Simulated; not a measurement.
# C6N4: one molecule under many settings

Aim: run C6N4 under a spread of inputs, and see what each costs and gives.

Computed with an electronic-structure code, Gaussian basis. Level: the settings change from run to run.

## Step 1: The molecule

An earlier PBE0-D4 in a triple-zeta def2 set relaxation fixed the geometry.

SMILES `N#CC(C#N)=C(C#N)C#N`, 10 atoms, charge 0, spin multiplicity 1.

Atoms are counted from 1 here; the program's logs count them from 0.

Bond lengths: N1–C2 1.151 Å, C2–C3 1.422 Å, C3–C4 1.422 Å, C3–C6 1.360 Å, C4–N5 1.151 Å, C6–C7 1.422 Å, C6–C9 1.422 Å, C7–N8 1.151 Å, C9–N10 1.151 Å. Angles: N1–C2–C3 179.3°, C2–C3–C4 117.3°, C2–C3–C6 121.4°, C4–C3–C6 121.4°, C3–C4–N5 179.3°, C3–C6–C7 121.4°, C3–C6–C9 121.4°, C7–C6–C9 117.3°, C6–C7–N8 179.3°, C6–C9–N10 179.3°.

## Step 2: RPBE/def2-mTZVPP

File in.yaml:

```yaml
crystal:
  periodic: [false, false, false]
  atoms:
    - {symbol: N, position_ang: [-1.324587, -0.347951, 2.650109]}
    - {symbol: C, position_ang: [-0.882915, -0.012123, 1.641977]}
    - {symbol: C, position_ang: [-0.343465, 0.418428, 0.399040]}
    - {symbol: C, position_ang: [-0.569804, 1.771037, 0.024220]}
    - {symbol: N, position_ang: [-0.760109, 2.867791, -0.267497]}
    - {symbol: C, position_ang: [0.360067, -0.428647, -0.398469]}
    - {symbol: C, position_ang: [0.586252, -1.781303, -0.023727]}
    - {symbol: N, position_ang: [0.776239, -2.878159, 0.267813]}
    - {symbol: C, position_ang: [0.899705, 0.001955, -1.641307]}
    - {symbol: N, position_ang: [1.341717, 0.337871, -2.649260]}
basis:
  gaussian: {orbitals: def2-mTZVPP}
hamiltonian: {xc: {name: RPBE}}
```

Launch:

```console
$ dft run in.yaml --threads 2 --pin off --events-out ev --progress --plain --max-ram 22528MiB --backend cpu
```

Standard output:

```text
Functional definition: RPBE
  name "RPBE"
  cite "Hammer, Hansen & Nørskov, Phys. Rev. B 59, 7413 (1999) doi:10.1103/PhysRevB.59.7413"
  cite "Perdew, Burke & Ernzerhof, Phys. Rev. Lett. 77, 3865 (1996) doi:10.1103/PhysRevLett.77.3865"
  parameter kappa = 0.804
  parameter beta = 0.06672455060314922
  exchange = rpbe_x(kappa = kappa, mu = beta*pi^2/3)
  correlation = pbe_c(beta = beta)
1720 factors; their error is unknown
mean field evaluation 1: about -12169.6398 eV, gradient 8.1e1 eV
mean field evaluation 2: about -12118.2816 eV, gradient 1.7e2 eV
mean field evaluation 4: about -12182.8733 eV, gradient 2.6e0 eV
mean field evaluation 8: about -12182.8799 eV, gradient 7.1e-2 eV
mean field evaluation 16: about -12182.8428 eV, gradient 6.5e-4 eV
mean field -12182.84280182 eV, -447.7112151396 hartree, gradient 2.2e-5 eV, S^2 0.000000; 0 other end points of the search recorded, 0 dependent functions left out
reference -12182.84283879 eV, -447.7112164981 hartree; 32, 32 occupied and 178, 178 virtual orbitals, 1720 factors
Total energy: -12182.84283879 eV, -447.7112164981 hartree
```

Wall time 3.4 s (2 threads of AMD EPYC 7R13, shared host); peak memory 0.71 GiB.

## Step 3: B3LYP/def2-SVPD

Options: coordinates scaled by 1.25, a grid of angular degree 47, D4 dispersion, the search for lower states set to off.

File in.yaml:

```yaml
crystal:
  periodic: [false, false, false]
  atoms:
    - {symbol: N, position_ang: [-1.655734, -0.434938, 3.312636]}
    - {symbol: C, position_ang: [-1.103643, -0.015154, 2.052472]}
    - {symbol: C, position_ang: [-0.429331, 0.523035, 0.498800]}
    - {symbol: C, position_ang: [-0.712255, 2.213796, 0.030275]}
    - {symbol: N, position_ang: [-0.950137, 3.584739, -0.334371]}
    - {symbol: C, position_ang: [0.450083, -0.535808, -0.498087]}
    - {symbol: C, position_ang: [0.732815, -2.226628, -0.029659]}
    - {symbol: N, position_ang: [0.970299, -3.597698, 0.334766]}
    - {symbol: C, position_ang: [1.124632, 0.002444, -2.051634]}
    - {symbol: N, position_ang: [1.677146, 0.422338, -3.311575]}
basis:
  gaussian: {orbitals: def2-SVPD, final_grid: {core_spheres: 20, valence_spheres: 16, degree: 47}}
hamiltonian: {xc: {name: B3LYP}, dispersion: d4}
scf: {lower_state_search: off}
```

The command is unchanged.

Standard output, shortened:

```text
Functional definition: B3LYP
  name "B3LYP"
  cite "Stephens, Devlin, Chabalowski & Frisch, J. Phys. Chem. 98, 11623 (1994) doi:10.1021/j100096a001"
  cite "Becke, Phys. Rev. A 38, 3098 (1988) doi:10.1103/PhysRevA.38.3098"
  cite "Lee, Yang & Parr, Phys. Rev. B 37, 785 (1988) doi:10.1103/PhysRevB.37.785"
  cite "Vosko, Wilk & Nusair, Can. J. Phys. 58, 1200 (1980) doi:10.1139/p80-159"
[...]
1714 factors; their error is unknown
[...]
mean field -12150.62696368 eV, -446.5273049244 hartree, gradient 1.7e-6 eV, S^2 0.000000; 0 other end points of the search recorded, 0 dependent functions left out
reference -12150.62731603 eV, -446.5273178731 hartree; 32, 32 occupied and 168, 168 virtual orbitals, 1714 factors
Total energy: -12150.99433830 eV, -446.5408056926 hartree
Checks for a lower state left out: stability, starts, cluster_reference, orbital_swaps, neighbouring_geometries, increment
```

Run time: 3.5 s. Hardware: 2 threads of AMD EPYC 7R13, shared host; peak memory 0.71 GiB.

## Step 4: PBEsol/def2-mTZVP

Options: high accuracy.

File in.yaml:

```yaml
crystal:
  periodic: [false, false, false]
  atoms:
    - {symbol: N, position_ang: [-1.324587, -0.347951, 2.650109]}
    - {symbol: C, position_ang: [-0.882915, -0.012123, 1.641977]}
    - {symbol: C, position_ang: [-0.343465, 0.418428, 0.399040]}
    - {symbol: C, position_ang: [-0.569804, 1.771037, 0.024220]}
    - {symbol: N, position_ang: [-0.760109, 2.867791, -0.267497]}
    - {symbol: C, position_ang: [0.360067, -0.428647, -0.398469]}
    - {symbol: C, position_ang: [0.586252, -1.781303, -0.023727]}
    - {symbol: N, position_ang: [0.776239, -2.878159, 0.267813]}
    - {symbol: C, position_ang: [0.899705, 0.001955, -1.641307]}
    - {symbol: N, position_ang: [1.341717, 0.337871, -2.649260]}
basis:
  gaussian: {orbitals: def2-mTZVP}
hamiltonian: {xc: {name: PBEsol}}
accuracy: high
output: {forces: true}
```

Launched as before.

Standard output, shortened:

```text
Functional definition: PBEsol
  name "PBEsol"
  cite "Perdew et al., Phys. Rev. Lett. 100, 136406 (2008) doi:10.1103/PhysRevLett.100.136406"
  cite "Perdew, Burke & Ernzerhof, Phys. Rev. Lett. 77, 3865 (1996) doi:10.1103/PhysRevLett.77.3865"
  parent pbesol
[...]
3690 factors; integrals over basis functions are off by at most 2.8e-8 eV
[...]
mean field -12119.37972101 eV, -445.3789899364 hartree, gradient 1.0e-7 eV, S^2 0.000000; 0 other end points of the search recorded, 0 dependent functions left out
[...]
reference -12119.37972468 eV, -445.3789900713 hartree; 32, 32 occupied and 158, 158 virtual orbitals, 3690 factors
Total energy: -12119.37972468 eV, -445.3789900713 hartree
Atom 0 at    -1.324587    -0.347951     2.650109 Å, force    -0.753939    -0.562547     1.714331 eV/Å
Atom 1 at    -0.882915    -0.012123     1.641977 Å, force     0.751015     0.571261    -1.714135 eV/Å
Atom 2 at    -0.343465     0.418428     0.399040 Å, force    -0.428838     0.516395     0.486228 eV/Å
Atom 3 at    -0.569804     1.771037     0.024220 Å, force     0.323337    -1.864938     0.496139 eV/Å
Atom 4 at    -0.760109     2.867791    -0.267497 Å, force    -0.327764     1.865015    -0.488096 eV/Å
Atom 5 at     0.360067    -0.428647    -0.398469 Å, force     0.428926    -0.516342    -0.486179 eV/Å
Atom 6 at     0.586252    -1.781303    -0.023727 Å, force    -0.323074     1.865015    -0.496026 eV/Å
Atom 7 at     0.776239    -2.878159     0.267813 Å, force     0.327483    -1.865127     0.487953 eV/Å
Atom 8 at     0.899705     0.001955    -1.641307 Å, force    -0.751452    -0.571393     1.713999 eV/Å
Atom 9 at     1.341717     0.337871    -2.649260 Å, force     0.754307     0.562660    -1.714213 eV/Å
Dipole moment:    -0.000008     0.000003    -0.000003 e Å
```

Wall time 15 s (2 threads of AMD EPYC 7R13, shared host); peak memory 0.93 GiB.

Largest force 1.957 eV/Å, dipole 0.00 D.

## Step 5: BHLYP/cc-pCVTZ

This run has D3(BJ) with three-body dispersion, the search for lower states set to light.

Edit in.yaml of step 4 so:

```diff
@@ -14,5 +14,5 @@
 basis:
-  gaussian: {orbitals: def2-mTZVP}
-hamiltonian: {xc: {name: PBEsol}}
-accuracy: high
+  gaussian: {orbitals: cc-pCVTZ}
+hamiltonian: {xc: {name: BHLYP}, dispersion: d3bjatm}
+scf: {lower_state_search: light}
 output: {forces: true}
```

Launch:

```console
$ dft run in.yaml --threads 2 --pin off --events-out ev --progress --plain --max-ram 22528MiB --backend cuda --devices 0, --max-vram 18GiB
```

Standard output, shortened:

```text
Functional definition: BHLYP
  name "BHLYP"
  cite "Becke, J. Chem. Phys. 98, 1372 (1993) doi:10.1063/1.464304"
  cite "Becke, Phys. Rev. A 38, 3098 (1988) doi:10.1103/PhysRevA.38.3098"
  cite "Lee, Yang & Parr, Phys. Rev. B 37, 785 (1988) doi:10.1103/PhysRevB.37.785"
[...]
2426 factors; their error is unknown
[...]
mean field -12174.66813382 eV, -447.4108016313 hartree, gradient 6.3e-5 eV, S^2 0.000000; 0 other end points of the search recorded, 0 dependent functions left out
[...]
reference -12174.66830663 eV, -447.4108079822 hartree; 32, 32 occupied and 398, 398 virtual orbitals, 2426 factors
Total energy: -12175.11941570 eV, -447.4273859345 hartree
Atom 0 at    -1.324587    -0.347951     2.650109 Å, force     0.709806     0.535154    -1.617809 eV/Å
Atom 1 at    -0.882915    -0.012123     1.641977 Å, force    -0.694367    -0.525618     1.583715 eV/Å
Atom 2 at    -0.343465     0.418428     0.399040 Å, force     0.406891    -0.489844    -0.461124 eV/Å
Atom 3 at    -0.569804     1.771037     0.024220 Å, force    -0.300035     1.722800    -0.456565 eV/Å
Atom 4 at    -0.760109     2.867791    -0.267497 Å, force     0.307361    -1.759812     0.464746 eV/Å
Atom 5 at     0.360067    -0.428647    -0.398469 Å, force    -0.406789     0.489897     0.461176 eV/Å
Atom 6 at     0.586252    -1.781303    -0.023727 Å, force     0.299281    -1.723048     0.456107 eV/Å
Atom 7 at     0.776239    -2.878159     0.267813 Å, force    -0.306579     1.760041    -0.464297 eV/Å
Atom 8 at     0.899705     0.001955    -1.641307 Å, force     0.695005     0.525765    -1.583276 eV/Å
Atom 9 at     1.341717     0.337871    -2.649260 Å, force    -0.710574    -0.535335     1.617327 eV/Å
Dipole moment:    -0.000008     0.000003    -0.000004 e Å
```

It took 6 s on 1 × H100 (card shared with other runs) with 2 threads of AMD EPYC 7R13, shared host; peak host memory 0.97 GiB.

Largest force 1.846 eV/Å, dipole 0.00 D.

## Step 6: BLYP/def2-TZVP

Options: charge -1, multiplicity 2, D3(BJ) dispersion.

Edit in.yaml of step 5 so:

```diff
@@ -14,5 +14,6 @@
 basis:
-  gaussian: {orbitals: cc-pCVTZ}
-hamiltonian: {xc: {name: BHLYP}, dispersion: d3bjatm}
-scf: {lower_state_search: light}
+  gaussian: {orbitals: def2-TZVP}
+total_charge: -1
+magnetization: {spin_polarized: true, initial_magnetization: 1}
+hamiltonian: {xc: {name: BLYP}, dispersion: d3bj}
 output: {forces: true}
```

The command is unchanged.

Standard output, shortened:

```text
Functional definition: BLYP
  name "BLYP"
  cite "Becke, Phys. Rev. A 38, 3098 (1988) doi:10.1103/PhysRevA.38.3098"
  cite "Lee, Yang & Parr, Phys. Rev. B 37, 785 (1988) doi:10.1103/PhysRevB.37.785"
[...]
1700 factors; their error is unknown
[...]
mean field -12182.95193141 eV, -447.7152255780 hartree, gradient 2.6e-5 eV, S^2 0.752959; 0 other end points of the search recorded, 0 dependent functions left out
[...]
reference -12182.95229815 eV, -447.7152390552 hartree; 33, 32 occupied and 277, 278 virtual orbitals, 1700 factors
Total energy: -12183.65696932 eV, -447.7411352430 hartree
Atom 0 at    -1.324587    -0.347951     2.650109 Å, force    -0.931926    -0.718290     2.132339 eV/Å
Atom 1 at    -0.882915    -0.012123     1.641977 Å, force     0.905050     0.945027    -2.215256 eV/Å
Atom 2 at    -0.343465     0.418428     0.399040 Å, force    -1.867127     2.248118     2.116610 eV/Å
Atom 3 at    -0.569804     1.771037     0.024220 Å, force     0.315023    -2.414135     0.832106 eV/Å
Atom 4 at    -0.760109     2.867791    -0.267497 Å, force    -0.398429     2.320144    -0.624241 eV/Å
Atom 5 at     0.360067    -0.428647    -0.398469 Å, force     1.867182    -2.248069    -2.116575 eV/Å
Atom 6 at     0.586252    -1.781303    -0.023727 Å, force    -0.314956     2.414134    -0.832103 eV/Å
Atom 7 at     0.776239    -2.878159     0.267813 Å, force     0.398151    -2.320249     0.624098 eV/Å
Atom 8 at     0.899705     0.001955    -1.641307 Å, force    -0.905256    -0.945078     2.215248 eV/Å
Atom 9 at     1.341717     0.337871    -2.649260 Å, force     0.932289     0.718398    -2.132225 eV/Å
Dipole moment:    -0.000007     0.000004    -0.000002 e Å
```

It took 3.3 s on 1 × H100 (card shared with other runs) with 2 threads of AMD EPYC 7R13, shared host; peak host memory 0.92 GiB.

Largest force 3.608 eV/Å, ⟨S²⟩ 0.753.

(Continued in part 2 of 2.)
